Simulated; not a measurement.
**CH4BFSi: single points with varied inputs**

Aim: run CH4BFSi under a spread of inputs, and see what each costs and gives.

Method: the settings change from run to run; program: unnamed code, Gaussian basis.

**1. The geometry**

An earlier PBE0-D4 in a triple-zeta def2 set relaxation fixed the geometry.

SMILES `F[SiH]1BC1`, 8 atoms, charge 0, spin multiplicity 1.

Atoms are counted from 1 here; the program's logs count them from 0.

Bond lengths: F1–Si2 1.601 Å, Si2–B3 1.887 Å, Si2–C4 2.007 Å, Si2–H5 1.483 Å, B3–C4 1.487 Å, B3–H6 1.186 Å, C4–H7 1.089 Å, C4–H8 1.099 Å. Angles: F1–Si2–B3 125.6°, F1–Si2–C4 104.8°, F1–Si2–H5 104.6°, B3–Si2–C4 44.8°, B3–Si2–H5 129.7°, C4–Si2–H5 124.5°, Si2–B3–C4 71.9°, Si2–B3–H6 139.7°, C4–B3–H6 130.8°, Si2–C4–B3 63.3°, Si2–C4–H7 144.8°, Si2–C4–H8 81.4°, B3–C4–H7 124.2°, B3–C4–H8 124.2°, H7–C4–H8 109.8°.

**2. wPBEh/6-31G**

Options: coordinates scaled by 1.25, finite nuclei, a point charge of 0.50 e beside it.

The input, in.yaml:

```yaml
crystal:
  periodic: [false, false, false]
  atoms:
    - {symbol: F, position_ang: [-2.688946, -0.632118, -0.069762]}
    - {symbol: Si, position_ang: [-1.145097, 0.638126, -0.155165]}
    - {symbol: B, position_ang: [0.806864, 0.516463, 1.162866]}
    - {symbol: C, position_ang: [0.891668, -0.826994, -0.118371]}
    - {symbol: H, position_ang: [-1.575297, 1.805470, -1.529034]}
    - {symbol: H, position_ang: [1.862396, 1.405784, 1.705203]}
    - {symbol: H, position_ang: [2.024418, -1.173708, -0.787875]}
    - {symbol: H, position_ang: [-0.060758, -1.804524, -0.277612]}
basis:
  gaussian: {orbitals: 6-31G, nuclear_model: gaussian, point_charges: [{charge: 0.50, position_ang: [6.892, 0.543, -0.156]}]}
hamiltonian: {xc: {name: wPBEh}}
```

Command:

```console
> dft run in.yaml --threads 2 --pin off --events-out ev --progress --plain --max-ram 4352MiB
```

The log of the run:

```text
Functional definition: wPBEh
  name "wPBEh"
  cite "Heyd, Scuseria & Ernzerhof, J. Chem. Phys. 118, 8207 (2003) doi:10.1063/1.1564060"
  cite "Krukau, Vydrov, Izmaylov & Scuseria, J. Chem. Phys. 125, 224106 (2006) doi:10.1063/1.2404663"
  cite "Heyd & Scuseria, J. Chem. Phys. 120, 7274 (2004) doi:10.1063/1.1668634"
  cite "Ernzerhof & Perdew, J. Chem. Phys. 109, 3313 (1998) doi:10.1063/1.476928"
  cite "Perdew, Burke & Ernzerhof, Phys. Rev. Lett. 77, 3865 (1996) doi:10.1103/PhysRevLett.77.3865"
  parent pbe
  parameter a = 0.25
  parameter omega = 0.11/bohr
  exchange = wpbe_x - a*pbe_x_sr(omega) + a*exact_x_sr(omega)
  correlation = pbe_c
597 factors; integrals over basis functions are off by at most 2.8e-4 eV
103 factors; integrals over basis functions are off by at most 3.2e-7 eV
mean field evaluation 1: about -12350.5800 eV, gradient 4.7e1 eV
mean field evaluation 2: about -12296.9530 eV, gradient 1.6e2 eV
mean field evaluation 4: about -12355.1641 eV, gradient 1.8e1 eV
mean field evaluation 8: about -12356.1980 eV, gradient 9.5e-1 eV
mean field evaluation 16: about -12356.2019 eV, gradient 2.3e-4 eV
mean field -12356.20192414 eV, -454.0820453775 hartree, gradient 4.3e-5 eV, S^2 0.000000; 0 other end points of the search recorded, 0 dependent functions left out
reference -12356.20195758 eV, -454.0820466067 hartree; 19, 19 occupied and 29, 29 virtual orbitals, 597 factors
Total energy: -12356.20195758 eV, -454.0820466067 hartree
```

Wall time 1.1 s (2 threads of Arm Neoverse V1, shared host).

**3. B97/cc-pVDZ**

Set apart from the defaults: atoms shaken by 0.03 Å.

The input, in.yaml:

```yaml
crystal:
  periodic: [false, false, false]
  atoms:
    - {symbol: F, position_ang: [-2.182954, -0.529087, -0.015085]}
    - {symbol: Si, position_ang: [-0.909208, 0.482345, -0.121050]}
    - {symbol: B, position_ang: [0.603767, 0.445163, 0.929599]}
    - {symbol: C, position_ang: [0.711578, -0.693425, -0.128653]}
    - {symbol: H, position_ang: [-1.285930, 1.503110, -1.210701]}
    - {symbol: H, position_ang: [1.473194, 1.135755, 1.370986]}
    - {symbol: H, position_ang: [1.657866, -0.940844, -0.669858]}
    - {symbol: H, position_ang: [-0.033192, -1.415913, -0.179495]}
basis:
  gaussian: {orbitals: cc-pVDZ}
hamiltonian: {xc: {name: B97}}
output: {forces: true}
```

The command is unchanged.

The log of the run, cut to the lines that bear on the results:

```text
Functional definition: B97
  name "B97"
  cite "Becke, J. Chem. Phys. 107, 8554 (1997) doi:10.1063/1.475007"
[...]
      + integral(e_c_pw_opposite_spin*poly(b97_u_opposite, cos0, cos1, cos2))
747 factors; integrals over basis functions are off by at most 9.9e-4 eV
[...]
mean field -12369.62013079 eV, -454.5751553768 hartree, gradient 2.8e-5 eV, S^2 0.000000; 0 other end points of the search recorded, 0 dependent functions left out
[...]
reference -12369.62015181 eV, -454.5751561493 hartree; 19, 19 occupied and 61, 61 virtual orbitals, 747 factors
Total energy: -12369.62015181 eV, -454.5751561493 hartree
Atom 0 at    -2.182954    -0.529087    -0.015085 Å, force    -0.587254    -0.592181     0.007053 eV/Å
Atom 1 at    -0.909208     0.482345    -0.121050 Å, force    -0.702574     1.562393    -1.346181 eV/Å
Atom 2 at     0.603767     0.445163     0.929599 Å, force     1.358447    -1.196774    -0.121264 eV/Å
Atom 3 at     0.711578    -0.693425    -0.128653 Å, force     2.197966     2.856385     1.034877 eV/Å
Atom 4 at    -1.285930     1.503110    -1.210701 Å, force     0.071328    -0.518485     0.478547 eV/Å
Atom 5 at     1.473194     1.135755     1.370986 Å, force    -0.024628     0.083534    -0.014069 eV/Å
Atom 6 at     1.657866    -0.940844    -0.669858 Å, force    -0.650259     0.031567     0.266681 eV/Å
Atom 7 at    -0.033192    -1.415913    -0.179495 Å, force    -1.663026    -2.226440    -0.305644 eV/Å
Dipole moment:     0.113297     0.044690    -0.153570 e Å
```

Wall time 3.6 s (2 threads of Arm Neoverse V1, shared host).

Largest force 3.750 eV/Å, dipole 0.94 D.

**4. revPBE/pcseg-2**

This run has D3(BJ) with three-body dispersion.

The input, in.yaml:

```yaml
crystal:
  periodic: [false, false, false]
  atoms:
    - {symbol: F, position_ang: [-2.151157, -0.505694, -0.055810]}
    - {symbol: Si, position_ang: [-0.916077, 0.510501, -0.124132]}
    - {symbol: B, position_ang: [0.645491, 0.413171, 0.930293]}
    - {symbol: C, position_ang: [0.713334, -0.661595, -0.094697]}
    - {symbol: H, position_ang: [-1.260237, 1.444376, -1.223227]}
    - {symbol: H, position_ang: [1.489917, 1.124627, 1.364162]}
    - {symbol: H, position_ang: [1.619535, -0.938967, -0.630300]}
    - {symbol: H, position_ang: [-0.048606, -1.443619, -0.222089]}
basis:
  gaussian: {orbitals: pcseg-2}
hamiltonian: {xc: {name: revPBE}, dispersion: d3bjatm}
```

Launched as before.

The log of the run:

```text
Functional definition: revPBE
  name "revPBE"
  cite "Zhang & Yang, Phys. Rev. Lett. 80, 890 (1998) doi:10.1103/PhysRevLett.80.890"
  cite "Perdew, Burke & Ernzerhof, Phys. Rev. Lett. 77, 3865 (1996) doi:10.1103/PhysRevLett.77.3865"
  parameter kappa = 1.245
  parameter beta = 0.06672455060314922
  exchange = pbe_x(kappa = kappa, mu = beta*pi^2/3)
  correlation = pbe_c(beta = beta)
959 factors; their error is unknown
mean field evaluation 1: about -12359.3653 eV, gradient 7.2e1 eV
mean field evaluation 2: about -12317.2963 eV, gradient 1.3e2 eV
mean field evaluation 4: about -12371.1373 eV, gradient 1.6e1 eV
mean field evaluation 8: about -12371.8050 eV, gradient 1.6e-1 eV
mean field evaluation 16: about -12371.7499 eV, gradient 1.8e-4 eV
mean field -12371.74989676 eV, -454.6534228327 hartree, gradient 3.3e-5 eV, S^2 0.000000; 0 other end points of the search recorded, 0 dependent functions left out
reference -12371.74996024 eV, -454.6534251656 hartree; 19, 19 occupied and 161, 161 virtual orbitals, 959 factors
Total energy: -12372.10376251 eV, -454.6664271592 hartree
```

It took 1.9 s on 2 threads of Arm Neoverse V1, shared host.

**5. r2SCAN0/pcseg-2**

Set apart from the defaults: charge -1, multiplicity 2, atoms shaken by 0.08 Å, a grid of angular degree 23.

The input, in.yaml:

```yaml
crystal:
  periodic: [false, false, false]
  atoms:
    - {symbol: F, position_ang: [-2.212351, -0.437929, 0.052505]}
    - {symbol: Si, position_ang: [-0.882565, 0.451047, -0.192770]}
    - {symbol: B, position_ang: [0.745096, 0.425315, 1.001540]}
    - {symbol: C, position_ang: [0.739603, -0.679628, -0.136030]}
    - {symbol: H, position_ang: [-1.154208, 1.427210, -1.343795]}
    - {symbol: H, position_ang: [1.580475, 1.129830, 1.442234]}
    - {symbol: H, position_ang: [1.445516, -0.997187, -0.701733]}
    - {symbol: H, position_ang: [0.015860, -1.419411, -0.273951]}
basis:
  gaussian: {orbitals: pcseg-2, final_grid: {core_spheres: 8, valence_spheres: 7, degree: 23}}
total_charge: -1
magnetization: {spin_polarized: true, initial_magnetization: 1}
hamiltonian: {xc: {name: r2SCAN0}}
output: {forces: true}
```

Same command.

The log of the run, cut to the lines that bear on the results:

```text
Functional definition: r2SCAN0
  name "r2SCAN0"
  cite "Bursch, Neugebauer, Ehlert & Grimme, J. Chem. Phys. 156, 134105 (2022) doi:10.1063/5.0086040"
  cite "Furness, Kaplan, Ning, Perdew & Sun, J. Phys. Chem. Lett. 11, 8208 (2020) doi:10.1021/acs.jpclett.0c02405"
  cite "Furness, Kaplan, Ning, Perdew & Sun, J. Phys. Chem. Lett. 11, 9248 (2020) doi:10.1021/acs.jpclett.0c03077"
  parent r2scan
[...]
996 factors; their error is unknown
[...]
mean field -12370.52250392 eV, -454.6083169779 hartree, gradient 3.2e-5 eV, S^2 0.764738; 0 other end points of the search recorded, 0 dependent functions left out
[...]
reference -12370.52251944 eV, -454.6083175483 hartree; 20, 19 occupied and 160, 161 virtual orbitals, 996 factors
Total energy: -12370.52251944 eV, -454.6083175483 hartree
Atom 0 at    -2.212351    -0.437929     0.052505 Å, force    -0.147310    -0.091521    -0.289443 eV/Å
Atom 1 at    -0.882565     0.451047    -0.192770 Å, force     2.589583     1.447383     0.680568 eV/Å
Atom 2 at     0.745096     0.425315     1.001540 Å, force    -1.999172    -1.011246    -0.732486 eV/Å
Atom 3 at     0.739603    -0.679628    -0.136030 Å, force    -4.271345     3.439029     3.098587 eV/Å
Atom 4 at    -1.154208     1.427210    -1.343795 Å, force    -0.196341    -0.730061     0.287856 eV/Å
Atom 5 at     1.580475     1.129830     1.442234 Å, force     0.247048     0.198613    -0.039348 eV/Å
Atom 6 at     1.445516    -0.997187    -0.701733 Å, force     5.031164    -1.240570    -4.083958 eV/Å
Atom 7 at     0.015860    -1.419411    -0.273951 Å, force    -1.253627    -2.011627     1.078224 eV/Å
Dipole moment:    -0.513974    -0.295167    -0.617599 e Å
```

Wall time 6.5 s (2 threads of Arm Neoverse V1, shared host); peak memory 0.41 GiB.

Largest force 6.598 eV/Å, ⟨S²⟩ 0.765.

**6. B97M-V/ANO-RCC-VTZP**

Options: coordinates scaled by 0.92, finite nuclei, the search for lower states set to light.

The input, in.yaml:

```yaml
crystal:
  periodic: [false, false, false]
  atoms:
    - {symbol: F, position_ang: [-1.979064, -0.465239, -0.051345]}
    - {symbol: Si, position_ang: [-0.842791, 0.469661, -0.114202]}
    - {symbol: B, position_ang: [0.593852, 0.380117, 0.855869]}
    - {symbol: C, position_ang: [0.656267, -0.608668, -0.087121]}
    - {symbol: H, position_ang: [-1.159418, 1.328826, -1.125369]}
    - {symbol: H, position_ang: [1.370724, 1.034657, 1.255029]}
    - {symbol: H, position_ang: [1.489972, -0.863849, -0.579876]}
    - {symbol: H, position_ang: [-0.044718, -1.328129, -0.204322]}
basis:
  gaussian: {orbitals: ANO-RCC-VTZP, nuclear_model: gaussian}
hamiltonian: {xc: {name: B97M-V}}
scf: {lower_state_search: light}
```

Launched as before.

The log of the run, cut to the lines that bear on the results:

```text
Functional definition: B97M-V
  name "B97M-V"
  cite "Mardirossian & Head-Gordon, J. Chem. Phys. 142, 074111 (2015) doi:10.1063/1.4907719"
  cite "Becke, J. Chem. Phys. 107, 8554 (1997) doi:10.1063/1.475007"
  cite "Vydrov & Van Voorhis, J. Chem. Phys. 133, 244103 (2010) doi:10.1063/1.3521275"
  # Of w^i u^j: cxij and so on, Table III.
[...]
  gx(w, u) = cx00 + cx01*u + cx02*u^2 + (cx10 + cx11*u)*w
  gss(w, u) = css00 + css02*u^2 + css10*w + (css32*w^3 + css42*w^4)*u^2
  gos(w, u) = cos00 + cos01*u + cos03*u^3 + cos10*w + cos32*w^3*u^2
[...]
      + integral(e_c_pw_mod_opposite_spin*gos(b97_w_opposite, b97_u_opposite)) + vv10(b, c)
1269 factors; their error is unknown
[...]
mean field -12390.24143506 eV, -455.3329743313 hartree, gradient 6.1e-5 eV, S^2 0.000000; 0 other end points of the search recorded, 0 dependent functions left out
reference -12390.24152299 eV, -455.3329775625 hartree; 19, 19 occupied and 161, 161 virtual orbitals, 1269 factors
Total energy: -12390.24152299 eV, -455.3329775625 hartree
Relativity: scalar
```

Wall time 16 s (2 threads of Arm Neoverse V1, shared host); peak memory 0.32 GiB.

(Part 1 of 2 ends here.)
